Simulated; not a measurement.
# K5La3: one candidate of a structure search, part 2 of 2

The task: take a trial cell of K5La3 to zero force and stress.

DFT PBE, scalar-relativistic, plane waves, PAW. Earlier steps stand in the parts before.

**4. Final relaxation**

The end of the coarse run is made exact in the group found at a tolerance of 0.06 Å and reduced to its primitive cell.

input.yaml reads:

```yaml
crystal:
  lattice:
    - [-4.6969908066, 4.6969908066, 4.6969908066]
    - [4.6969908066, -4.6969908066, 4.6969908066]
    - [4.6969908066, 4.6969908066, -4.6969908066]
  atoms:
    - { symbol: K, position: [0.0, 0.0, 0.0] }
    - { symbol: K, position: [0.0, 0.0, 0.5] }
    - { symbol: K, position: [0.0, 0.5, 0.0] }
    - { symbol: K, position: [0.5, 0.0, 0.0] }
    - { symbol: K, position: [0.5, 0.5, 0.5] }
    - { symbol: La, position: [0.0, 0.5, 0.5] }
    - { symbol: La, position: [0.5, 0.5, 0.0] }
    - { symbol: La, position: [0.5, 0.0, 0.5] }
basis:
  ecutwfc: 420
kpoints:
  mp_grid: { grid: [6, 6, 6] }
hamiltonian:
  xc: pbe
scf:
  occupations: { method: gaussian, width: 0.1 }
output:
  forces: true
  stress: true
  eigenvalues: true
relax:
  adjacent_minimum: "off"
  f_tol: 0.01
  max_steps: 80
  cell: { stress_tol: 0.05 }
```

Launch:

```
$ dft run input.yaml --threads 1 --pin off --max-ram 2560MiB --backend cpu --events-out ev --progress --plain --runs-dir out
```

The program printed:

```text
Warning: RAYON_NUM_THREADS=1 ignored (pool sized by the plan → 1); use --threads N
Engine: dft, x86_64-unknown-linux-gnu
Pseudopotentials: kind: paw
Pseudopotential: K, paw, valence charge 9, recommended cutoff 420 eV (normal), K.paw
Pseudopotential: La, paw, valence charge 11, recommended cutoff 420 eV (normal), La.paw
Functional definition: PBE
  parameter kappa = 0.804
  parameter beta = 0.06672455060314922
  exchange = pbe_x(kappa = kappa, mu = beta*pi^2/3)
  correlation = pbe_c(beta = beta)
Crystal: 8 atoms, lattice volume = 414.495 Å³
Basis set: ecut = 420 eV, 8151 PW (Γ), exchange–correlation on 120×120×120 points (8 copies of the dense FFT grid, shifted against one another)
Bands: 47, of which v1, the nominal top of the filled ones, is band 39 counted from 1 (38 counted from 0)
Symmetry: 48 space group operations
Space group: Im-3m (ITA 229), of the structure as read, at distance tolerance 7.5e-5 Å
k-points: 16 of 216
Non-local potential: K, projectors of the file, l = 0: 3, l = 1: 2, l = 2: 2
Non-local potential: La, projectors of the file, l = 0: 3, l = 1: 2, l = 2: 2, l = 3: 3
PAW form: soft (Blöchl's): semilocal exchange-correlation on the pseudo side does not see the compensation charge
PAW one-centre angular grid: K, 110 points (default); XC on 64 Gauss nodes
PAW one-centre angular grid: La, 590 points (default); XC on 64 Gauss nodes
Initial density: superposition of atomic densities (neutral atoms: chi_scale 0, normalization atom), corrected by the library's trained network
Initial wavefunctions: pseudopotential atomic-orbital guess
Functional: x = pbe(κ = 0.804, μ = 0.2195149727645171), c = pbe(β = 0.06672455060314922)
SCF iter   1: F=—  HF=-26434.225092 eV  |F-HF|=—  |Δ(HF+E_count)|=         —  Δρ=1.57e-3  dr2=1.43e-2  ethr=1.77e-3  ⟨swp⟩=9.9  Hψ=3755  notcnv=0
preconditioner: auto → Kerker (q_TF=auto, 2.065 Å⁻¹)  [metal: Δε(μ)=0.007 eV  Ē_g=1.025 eV  σ=0.100 eV  W_gap=0.04  n_scr=54 (ndim 8)  ℏωp=6.8 eV  f_vac=0.000  D(μ)=19.02/eV (n_scr^D=176)]
SCF iter   2: F=—  HF=-26434.233991 eV  |F-HF|=—  |Δ(HF+E_count)|=   8.90e-3  Δρ=1.02e-3  dr2=1.09e-2  ethr=1.83e-5  ⟨swp⟩=5.0  Hψ=1916  notcnv=0
SCF iter   3: F=—  HF=-26434.233044 eV  |F-HF|=—  |Δ(HF+E_count)|=   9.48e-4  Δρ=6.35e-4  dr2=2.62e-3  ethr=1.40e-5  ⟨swp⟩=4.4  Hψ=1331  notcnv=0  defer=2
SCF iter   4: F=—  HF=-26434.233088 eV  |F-HF|=—  |Δ(HF+E_count)|=   4.41e-5  Δρ=2.41e-4  dr2=5.71e-4  ethr=3.36e-6  ⟨swp⟩=2.9  Hψ=1144  notcnv=0
SCF iter   5: F=—  HF=-26434.233032 eV  |F-HF|=—  |Δ(HF+E_count)|=   5.54e-5  Δρ=1.03e-4  dr2=1.28e-4  ethr=7.32e-7  ⟨swp⟩=2.4  Hψ=853  notcnv=0
SCF iter   6: F=—  HF=-26434.233012 eV  |F-HF|=—  |Δ(HF+E_count)|=   2.06e-5  Δρ=1.79e-5  dr2=3.36e-6  ethr=1.64e-7  ⟨swp⟩=3.2  Hψ=1159  notcnv=0
SCF iter   7: F=—  HF=-26434.232908 eV  |F-HF|=—  |Δ(HF+E_count)|=   1.04e-4  Δρ=8.58e-6  dr2=5.58e-7  ethr=4.31e-9  ⟨swp⟩=3.8  Hψ=1545  notcnv=0
SCF iter   8: F=-26434.232908 eV  HF=-26434.232908 eV  |F-HF|=3.67e-8  |Δ(HF+E_count)|=   8.64e-8  Δρ=2.58e-6  dr2=6.53e-8  ethr=1.28e-10  ⟨swp⟩=46.9  Hψ=6602  notcnv=0
SCF 1 converged in 8 iterations: F = -26434.232908 eV  dr2 = 6.53e-8
relax step   1: F+E_penalty+E_count = -26434.23290792 eV  Δ(F+E_penalty+E_count) = +0.000e0 eV  max|allowed force component| = 1.432e-29 eV/Å  Δτ_max = 0.0000 Å  P = +0.137 GPa  Ω = 414.495 Å³  (8 SCF iters, dr2 threshold 1.00e-7 eV, accepted)
Crystal: 8 atoms, lattice volume = 416.374 Å³
Initial density: handed on by an earlier stage of this run
Initial wavefunctions: those handed on with the density
iter 1 solved again at ethr=1.31e-7 eV; its pass at ethr=3.10e-3 eV (dr2=1.02e-4 eV) is discarded
SCF iter   1: F=—  HF=-26434.234383 eV  |F-HF|=—  |Δ(HF+E_count)|=         —  Δρ=1.41e-4  dr2=1.40e-4  ethr=1.31e-7  ⟨swp⟩=6.3  Hψ=5063  notcnv=0
preconditioner: auto → Kerker (q_TF=auto, 2.064 Å⁻¹)  [metal: Δε(μ)=0.020 eV  Ē_g=1.024 eV  σ=0.100 eV  W_gap=0.11  n_scr=54 (ndim 8)  ℏωp=6.8 eV  f_vac=0.000  D(μ)=19.39/eV (n_scr^D=176)]
SCF iter   2: F=—  HF=-26434.234348 eV  |F-HF|=—  |Δ(HF+E_count)|=   3.51e-5  Δρ=5.08e-5  dr2=5.46e-5  ethr=1.31e-7  ⟨swp⟩=2.8  Hψ=1239  notcnv=0
SCF iter   3: F=—  HF=-26434.234330 eV  |F-HF|=—  |Δ(HF+E_count)|=   1.77e-5  Δρ=2.88e-5  dr2=1.39e-5  ethr=7.00e-8  ⟨swp⟩=2.0  Hψ=829  notcnv=0
SCF iter   4: F=—  HF=-26434.234234 eV  |F-HF|=—  |Δ(HF+E_count)|=   9.54e-5  Δρ=1.06e-5  dr2=7.10e-7  ethr=1.78e-8  ⟨swp⟩=2.6  Hψ=951  notcnv=0
SCF iter   5: F=—  HF=-26434.234234 eV  |F-HF|=—  |Δ(HF+E_count)|=   5.96e-9  Δρ=2.81e-6  dr2=8.11e-8  ethr=9.10e-10  ⟨swp⟩=3.5  Hψ=1457  notcnv=0
SCF iter   6: F=-26434.234234 eV  HF=-26434.234234 eV  |F-HF|=4.20e-9  |Δ(HF+E_count)|=   6.19e-9  Δρ=8.73e-7  dr2=8.71e-9  ethr=5.99e-11  ⟨swp⟩=18.8  Hψ=5087  notcnv=0
SCF 2 converged in 6 iterations: F = -26434.234234 eV  dr2 = 8.71e-9
relax step   2: F+E_penalty+E_count = -26434.23423445 eV  Δ(F+E_penalty+E_count) = -1.327e-3 eV  max|allowed force component| = 1.412e-29 eV/Å  Δτ_max = 0.0000 Å  P = +0.094 GPa  Ω = 416.374 Å³  energy of the carried Pulay correction = -2.459e-5 eV  (6 SCF iters, dr2 threshold 4.68e-8 eV, accepted)
Crystal: 8 atoms, lattice volume = 420.531 Å³
Basis set: ecut = 420 eV, 8247 PW (Γ), exchange–correlation on 120×120×120 points (8 copies of the dense FFT grid, shifted against one another)
iter 1 solved again at ethr=6.04e-7 eV; its pass at ethr=3.10e-3 eV (dr2=4.71e-4 eV) is discarded
SCF iter   1: F=—  HF=-26434.235711 eV  |F-HF|=—  |Δ(HF+E_count)|=         —  Δρ=3.19e-4  dr2=6.94e-4  ethr=6.04e-7  ⟨swp⟩=6.1  Hψ=5094  notcnv=0
preconditioner: auto → Kerker (q_TF=auto, 2.060 Å⁻¹)  [metal: Δε(μ)=0.018 eV  Ē_g=1.012 eV  σ=0.100 eV  W_gap=0.10  n_scr=54 (ndim 8)  ℏωp=6.8 eV  f_vac=0.000  D(μ)=19.59/eV (n_scr^D=176)]
SCF iter   2: F=—  HF=-26434.235580 eV  |F-HF|=—  |Δ(HF+E_count)|=   1.31e-4  Δρ=1.09e-4  dr2=2.67e-4  ethr=6.04e-7  ⟨swp⟩=3.6  Hψ=1515  notcnv=0
SCF iter   3: F=—  HF=-26434.235521 eV  |F-HF|=—  |Δ(HF+E_count)|=   5.84e-5  Δρ=6.77e-5  dr2=9.60e-5  ethr=3.42e-7  ⟨swp⟩=1.5  Hψ=774  notcnv=0
SCF iter   4: F=—  HF=-26434.235492 eV  |F-HF|=—  |Δ(HF+E_count)|=   2.94e-5  Δρ=2.22e-5  dr2=3.80e-6  ethr=1.23e-7  ⟨swp⟩=2.9  Hψ=921  notcnv=0
SCF iter   5: F=—  HF=-26434.235410 eV  |F-HF|=—  |Δ(HF+E_count)|=   8.23e-5  Δρ=8.34e-6  dr2=8.97e-7  ethr=4.87e-9  ⟨swp⟩=3.8  Hψ=1072  notcnv=0
SCF iter   6: F=—  HF=-26434.235410 eV  |F-HF|=—  |Δ(HF+E_count)|=   1.12e-7  Δρ=2.24e-6  dr2=2.99e-8  ethr=1.15e-9  ⟨swp⟩=2.9  Hψ=1031  notcnv=0
SCF iter   7: F=-26434.235410 eV  HF=-26434.235410 eV  |F-HF|=5.38e-10  |Δ(HF+E_count)|=   7.46e-9  Δρ=5.01e-7  dr2=2.49e-9  ethr=2.82e-11  ⟨swp⟩=24.3  Hψ=5696  notcnv=0
SCF 3 converged in 7 iterations: F = -26434.235410 eV  dr2 = 2.49e-9
relax step   3: F+E_penalty+E_count = -26434.23540958 eV  Δ(F+E_penalty+E_count) = -1.175e-3 eV  max|allowed force component| = 1.557e-29 eV/Å  Δτ_max = 0.0000 Å  P = +0.002 GPa  Ω = 420.531 Å³  energy of the carried Pulay correction = -7.858e-5 eV  (7 SCF iters, dr2 threshold 2.20e-8 eV, accepted)
Initial wavefunctions: pseudopotential atomic-orbital guess (no wavefunctions were taken with the density)
iter 1 solved again at ethr=1.45e-5 eV; its pass at ethr=3.10e-3 eV (dr2=1.13e-2 eV) is discarded
SCF iter   1: F=—  HF=-26434.235538 eV  |F-HF|=—  |Δ(HF+E_count)|=         —  Δρ=1.53e-5  dr2=1.12e-6  ethr=1.45e-5  ⟨swp⟩=10.1  Hψ=6409  notcnv=0
eigensolver tolerance schedule: the retry pair's looser diagonalisation over-reported the residual by 10039.04 of it (diagonalisation noise at an unbounded share of the residual, at the tolerance the schedule requests for it); recorded, not acted on — ethr = c·dr2/N_el stays at c = 1.0e-1
preconditioner: auto → Kerker (q_TF=auto, 2.060 Å⁻¹)  [metal: Δε(μ)=0.018 eV  Ē_g=1.018 eV  σ=0.100 eV  W_gap=0.10  n_scr=54 (ndim 8)  ℏωp=6.8 eV  f_vac=0.000  D(μ)=19.52/eV (n_scr^D=176)]
SCF iter   2: F=—  HF=-26434.235483 eV  |F-HF|=—  |Δ(HF+E_count)|=   5.48e-5  Δρ=7.10e-6  dr2=1.70e-7  ethr=1.44e-9  ⟨swp⟩=7.2  Hψ=2274  notcnv=0
SCF iter   3: F=—  HF=-26434.235483 eV  |F-HF|=—  |Δ(HF+E_count)|=   3.75e-8  Δρ=4.37e-6  dr2=7.68e-8  ethr=2.18e-10  ⟨swp⟩=2.7  Hψ=883  notcnv=0
SCF iter   4: F=—  HF=-26434.235483 eV  |F-HF|=—  |Δ(HF+E_count)|=   4.63e-8  Δρ=2.74e-6  dr2=3.77e-8  ethr=9.85e-11  ⟨swp⟩=1.6  Hψ=769  notcnv=0
SCF iter   5: F=—  HF=-26434.235483 eV  |F-HF|=—  |Δ(HF+E_count)|=   2.89e-9  Δρ=1.34e-6  dr2=1.36e-8  ethr=4.84e-11  ⟨swp⟩=2.7  Hψ=1000  notcnv=0
SCF iter   6: F=—  HF=-26434.235483 eV  |F-HF|=—  |Δ(HF+E_count)|=   1.33e-9  Δρ=1.05e-6  dr2=7.31e-9  ethr=1.74e-11  ⟨swp⟩=2.2  Hψ=929  notcnv=0
SCF iter   7: F=—  HF=-26434.235483 eV  |F-HF|=—  |Δ(HF+E_count)|=   1.35e-9  Δρ=4.86e-7  dr2=1.34e-9  ethr=9.37e-12  ⟨swp⟩=2.3  Hψ=1018  notcnv=0
SCF iter   8: F=-26434.235483 eV  HF=-26434.235483 eV  |F-HF|=2.18e-11  |Δ(HF+E_count)|=  9.09e-11  Δρ=7.95e-8  dr2=5.83e-11  ethr=1.00e-12  ⟨swp⟩=40.5  Hψ=6051  notcnv=0
SCF 4 converged in 8 iterations: F = -26434.235483 eV  dr2 = 5.83e-11
relax step   4: F+E_penalty+E_count = -26434.23548323 eV  Δ(F+E_penalty+E_count) = -7.365e-5 eV  max|allowed force component| = 1.552e-29 eV/Å  Δτ_max = 0.0000 Å  P = +0.002 GPa  Ω = 420.531 Å³  stress off target by 1.57e-3 GPa  SCF on the basis re-selected at this cell (its energy is not comparable with the rows above)  (8 SCF iters)
basis re-selected at this cell: Δ(F+E_penalty+E_count) = -7.365e-5 eV, ΔP = -0.000 GPa vs the last step (what re-selecting the basis moved, of the pressure what is left beyond the Pulay correction that the steps carried, after the strain that the cell walked since its last selection, with what the two solves' SCF thresholds leave and, on support functions, any second-order correction that the steps lacked; it is no measure of the basis error at this ecutwfc). This SCF's stress stands 1.57e-3 GPa from its target on what of the cell is left free (relax.cell.stress_tol is 5.00e-2 GPa) and its largest allowed force component is 1.55e-29 eV/Å (relax.f_tol is 1.00e-2 eV/Å): within both
SCF converged after 8 iterations
Free energy (F): -26434.235483 eV
Harris-Foulkes:  -26434.235483 eV  (|F-HF|=2.18e-11)
Internal energy: -26434.137903 eV  (E = F + TS)
E sigma→0 (E₀):  -26434.186693 eV
Entropy (-TS):   -0.097580 eV (-12.198 meV/atom)
Fermi energy:    4.633837 eV
--- Per-component energies (eV) ---
  E_band       = -926.167019
  E_kinetic    = 1829.633980
  E_local      = -4745.607952  (includes V_loc(G=0)·N_el)
  E_nonlocal   = 351.667225
  E_hartree    = 1611.099752
  E_xc         = -1080.055208
  E_vxc        = -1248.707994  (∫ρ·V_xc dr)
  E_paw        = -20158.129388  (= ΣΔE_a)
  E_vpaw       = -335.351747  (= ΣTr[D̂ρ^β])
  E_aug_tail   = -0.000016  (compensation charges beyond the density's cutoff)
  E_ewald      = -4242.746295
  E_smearing   = -0.097580  (= −TS)
  E_closure    = -0.000000  (closes the sum)
  Σ components = -26434.235483   (vs F -26434.235483, Δ=0.00e0)
--- Forces (eV/Å), atoms counted from 1 ---
  atom   1  K     -0.00000000    -0.00000000    -0.00000000
  atom   2  K      0.00000000     0.00000000    -0.00000000
  atom   3  K      0.00000000    -0.00000000     0.00000000
  atom   4  K      0.00000000    -0.00000000    -0.00000000
  atom   5  K      0.00000000    -0.00000000     0.00000000
  atom   6  La     0.00000000    -0.00000000     0.00000000
  atom   7  La     0.00000000     0.00000000     0.00000000
  atom   8  La     0.00000000    -0.00000000     0.00000000
  max |Σ_I F_I| component: 8.04e-29 eV/Å
--- Stress (GPa, compression-positive) ---
        0.001572       0.000000       0.000000
       -0.000000       0.001572      -0.000000
        0.000000      -0.000000       0.001572
  P = ⅓ Tr σ = 0.0016 GPa (0.016 kbar)
--- Band table (eV; the first three rows and the last of 16) ---
  k-point 0: bands = ["-29.5284", "-29.5239", "-29.5239", "-26.9436", "-26.4591", "-26.4567", "-26.4567", "-26.4567", "-13.1940", "-13.1940", "-13.1940", "-13.1205", "-13.1205", "-13.1205", "-13.0429", "-13.0429", "-13.0429", "-10.4613", "-10.4613", "-10.4613", "-9.9929", "-9.9929", "-9.9929", "-9.9821", "-9.9821", "-9.9821", "-9.9735", "-9.9551", "-9.9551", "-9.9551", "-9.9480", "-9.9480", "1.9226", "3.9952", "3.9952", "3.9952", "4.0632", "4.0632", "4.2162", "4.7106", "4.7106", "4.9974", "4.9974", "4.9974", "5.0251", "5.0251", "5.0251"]
  k-point 1: bands = ["-29.5281", "-29.5241", "-29.5239", "-26.9436", "-26.4589", "-26.4569", "-26.4567", "-26.4567", "-13.1936", "-13.1936", "-13.1936", "-13.1198", "-13.1151", "-13.1148", "-13.0479", "-13.0476", "-13.0428", "-10.4614", "-10.4595", "-10.4580", "-9.9959", "-9.9931", "-9.9927", "-9.9828", "-9.9816", "-9.9806", "-9.9756", "-9.9595", "-9.9571", "-9.9553", "-9.9510", "-9.9493", "2.0469", "3.9426", "4.0302", "4.0699", "4.1117", "4.1142", "4.2555", "4.6520", "4.6905", "4.9871", "5.0001", "5.0060", "5.0176", "5.0256", "5.0286"]
  k-point 2: bands = ["-29.5274", "-29.5248", "-29.5239", "-26.9436", "-26.4586", "-26.4574", "-26.4567", "-26.4567", "-13.1927", "-13.1927", "-13.1927", "-13.1185", "-13.1006", "-13.0996", "-13.0618", "-13.0607", "-13.0426", "-10.4617", "-10.4560", "-10.4514", "-10.0022", "-9.9942", "-9.9920", "-9.9834", "-9.9800", "-9.9785", "-9.9762", "-9.9691", "-9.9623", "-9.9585", "-9.9555", "-9.9521", "2.4003", "3.5451", "4.1071", "4.2140", "4.2698", "4.2977", "4.3966", "4.6157", "4.7451", "4.9472", "4.9571", "4.9687", "4.9951", "5.0122", "5.0254"]
  k-point 15: bands = ["-29.5268", "-29.5268", "-29.5225", "-26.9435", "-26.4581", "-26.4581", "-26.4581", "-26.4554", "-13.1910", "-13.1910", "-13.1910", "-13.1148", "-13.1148", "-13.1148", "-13.0419", "-13.0419", "-13.0419", "-10.4472", "-10.4472", "-10.4472", "-10.0228", "-10.0017", "-10.0017", "-10.0017", "-9.9987", "-9.9987", "-9.9650", "-9.9650", "-9.9650", "-9.9524", "-9.9524", "-9.9524", "3.3701", "3.3701", "3.6101", "4.1927", "4.1927", "4.1927", "4.6562", "4.6562", "4.6562", "4.6565", "4.9780", "4.9780", "4.9780", "5.0051", "5.0193"]
--- Relaxed structure (3 steps of the walk, 3 accepted, 1 SCFs on fresh bases) ---
  F+E_penalty+E_count = -26434.23548323 eV   max|allowed force component| = 1.552e-29 eV/Å   (the final SCF, on the basis selected at the relaxed cell)
  cell:  # Å, volume = 420.5313 Å³
    - [-4.719682585529879, 4.719682585529879, 4.719682585529879]
    - [4.719682585529879, -4.719682585529879, 4.719682585529879]
    - [4.719682585529879, 4.719682585529879, -4.719682585529879]
  atoms:
    - { symbol: K, position: [1.3214013882358447e-36, -1.7885634951893504e-36, -1.3480963657901563e-36] }
    - { symbol: K, position: [0.0, 0.0, 0.5] }
    - { symbol: K, position: [0.0, 0.5, 0.0] }
    - { symbol: K, position: [0.5, 0.0, 0.0] }
    - { symbol: K, position: [0.5, 0.5, 0.5] }
    - { symbol: La, position: [-1.7946837205687795e-35, 0.5, 0.5] }
    - { symbol: La, position: [0.5, 0.5, 2.572332649141633e-35] }
    - { symbol: La, position: [0.5, -5.402078596286115e-37, 0.5] }
```

It took 4.1 min on 1 thread of Intel Xeon at 2.50GHz (Skylake/Cascade Lake), shared host; peak memory 0.75 GiB.

Step by step:

| step | E - E(step 1) (eV/cell) | largest force component (eV/Å) | pressure (GPa) | volume (Å³) |
| --- | --- | --- | --- | --- |
| 1 | 0.0000 | 0.0000 | 0.14 | 414.49 |
| 2 | -0.0013 | 0.0000 | 0.09 | 416.37 |
| 3 | -0.0025 | 0.0000 | 0.00 | 420.53 |
| 4 | -0.0026 | 0.0000 | 0.00 | 420.53 |

Step 1 is the start. Step 4 repeats the geometry before it on a plane-wave basis chosen anew for that cell, so its energy need not be comparable with the rows above.

Lengths and angles in the start's conventional setting:

|  | before | after | change |
| --- | --- | --- | --- |
| a (Å) | 9.394 | 9.439 | +0.5 % |
| b (Å) | 9.394 | 9.439 | +0.5 % |
| c (Å) | 9.394 | 9.439 | +0.5 % |
| volume (Å³/atom) | 51.81 | 52.57 | +1.5 % |
| shortest distance (Å) | 4.068 | 4.087 | +0.5 % |
| space group (0.01 Å) | Im-3m | Im-3m | same |

Forces and stress were held to the start's 48 operations: a distortion of lower symmetry was not tested.

**5. The same system, input altered**

Edit input.yaml of step 4 so:

```diff
@@ -2,5 +2,5 @@
   lattice:
-    - [-4.6969908066, 4.6969908066, 4.6969908066]
-    - [4.6969908066, -4.6969908066, 4.6969908066]
-    - [4.6969908066, 4.6969908066, -4.6969908066]
+    - [-4.7196825855, 4.7196825855, 4.7196825855]
+    - [4.7196825855, -4.7196825855, 4.7196825855]
+    - [4.7196825855, 4.7196825855, -4.7196825855]
   atoms:
@@ -22,10 +22,6 @@
   occupations: { method: gaussian, width: 0.1 }
+  max_iter: 1
 output:
   forces: true
+  eigenvalues: true
   stress: true
-  eigenvalues: true
-relax:
-  adjacent_minimum: "off"
-  f_tol: 0.01
-  max_steps: 80
-  cell: { stress_tol: 0.05 }
```

Launch:

```
$ dft run input.yaml --threads 1 --pin off --max-ram 2560MiB --backend cpu --events-out ev --progress --plain --runs-dir out
```

The program printed:

```text
Warning: RAYON_NUM_THREADS=1 ignored (pool sized by the plan → 1); use --threads N
[... 9 set-up lines as earlier in the session ...]
Crystal: 8 atoms, lattice volume = 420.531 Å³
Basis set: ecut = 420 eV, 8247 PW (Γ), exchange–correlation on 120×120×120 points (8 copies of the dense FFT grid, shifted against one another)
Bands: 47, of which v1, the nominal top of the filled ones, is band 39 counted from 1 (38 counted from 0)
[... 2 set-up lines as earlier in the session ...]
k-points: 16 of 216
[... 8 set-up lines as earlier in the session ...]
SCF iter   1: F=—  HF=-26434.237559 eV  |F-HF|=—  |Δ(HF+E_count)|=         —  Δρ=1.54e-3  dr2=1.71e-2  ethr=1.77e-3  ⟨swp⟩=48.6  Hψ=11736  notcnv=0
preconditioner: auto → Kerker (q_TF=auto, 2.060 Å⁻¹)  [metal: Δε(μ)=0.009 eV  Ē_g=1.012 eV  σ=0.100 eV  W_gap=0.05  n_scr=54 (ndim 8)  ℏωp=6.8 eV  f_vac=0.000  D(μ)=19.23/eV (n_scr^D=176)]
Error: did not converge after 1 iterations: dr2 = 1.71e-2 (threshold 1.00e-7), under the density mixer `msr1`, which `scf.mixing.algorithm: auto` chose by the deck's other keys (type `scf.mixing.algorithm: msr1` to keep it); raise `scf.max_iter`, which need not help a stalled SCF, or adjust the mixing (`scf.mixing`) or, under a smearing, its width (`scf.occupations.width`, in either direction: another width is another result); this SCF holds its density and magnetisation to the symmetry operations that it keeps, and cannot end on a state that breaks one of them: if the state sought breaks one, re-run with `crystal.symmetry.detect: false`, without `crystal.symmetry.time_reversal: true`, on a non-collinear deck whose state breaks time reversal, with `crystal.symmetry.time_reversal: false` beside it (there exact exchange or a DFT+U term alone can polarise the run; a magnetic state wants starting moments), where the deck allows it (that run may end on another state, and need not converge either); this run sums exchange and correlation on more points than the dense box has (`basis.xc_grid`), where a deck that converges on the dense box may not converge: try another level (where the key is left out runs that use forces, runs that use the stress, dielectric runs by a finite field, finite-displacement phonons, runs of phonons.displacement_patterns under a GGA or a meta-GGA, phonons by method: dfpt, dielectric runs by the response, runs on support functions, runs on PAW files under a meta-GGA or a hybrid on one, runs at kind: all_electron or under a hybrid on a GGA, runs under a text's formulas of a gradient, and runs on PAW files that evaluate rPW86 or Becke's exchange or LYP's correlation can take a finer level, which can go by the root key accuracy; a number is taken as typed), or, where it is served, `1`, the dense box, on which forces and the stress change with where the atoms sit on the grid; a lower level also moves a field's Born charges, by the response (dielectric, § Limitations, in the input reference) or by a finite field; under a meta-GGA, try another mixer (`scf.mixing.algorithm: anderson` or `broyden`); mind that the stability of the state on which such a run converges can go unchecked at the default of `scf.lower_state_search`; see `basis.xc_grid`, Limitations — the other mixer that `auto` picks from is left to try (`scf.mixing.algorithm: broyden`); it can need more iterations, either can converge an SCF that the other leaves open, and the two can end on different states; the input reference at `scf.mixing.algorithm` says more, and from which start to try it
```

Run time: 34 s. Hardware: 1 thread of Intel Xeon at 2.50GHz (Skylake/Cascade Lake), shared host; peak memory 0.67 GiB.

Residual by cycle in both runs. The quantity is the density residual dr2, in eV.

```csv
cycle,this run,step 4
1,0.0171,0.0143
2,-,0.0109
3,-,0.00262
4,-,5.7e-4
5,-,1.3e-4
6,-,3.4e-6
7,-,5.6e-7
8,-,6.5e-8
```

**6. Reading the log**

The SCF did not converge in 1 cycle. The density residual dr2 stood at 0.0171 eV (threshold 1.0e-7). Its numbers are not properties of the system.

The suspect setting: scf.max_iter is 1. The run was allowed too few self-consistency cycles to reach its threshold.

Fix: delete scf.max_iter (the default then holds).

**7. Summary of results**

This closing draws on all 2 parts. Changes of volume or cell count from the first structure of part 1.

| quantity | value |
| --- | --- |
| symmetry at the end (tolerance 0.05 Å) | space group Im-3m (No. 229) |
| conventional cell | a = 9.439 Å, b = 9.439 Å, c = 9.439 Å, α = 90.00°, β = 90.00°, γ = 90.00° |
| volume | 52.57 Å³/atom |
| energy over the elements | +0.63 eV/atom |
| gap on the mesh | none (metal) |

In words: The space group Im-3m (No. 229) is kept, and the volume per atom grows by 58.7 % from the first guess. With a positive formation energy it can't be a ground state. No finished test with a distortion of lower symmetry is shown, so the end may be a saddle point. Spin-orbit coupling is left out for La.
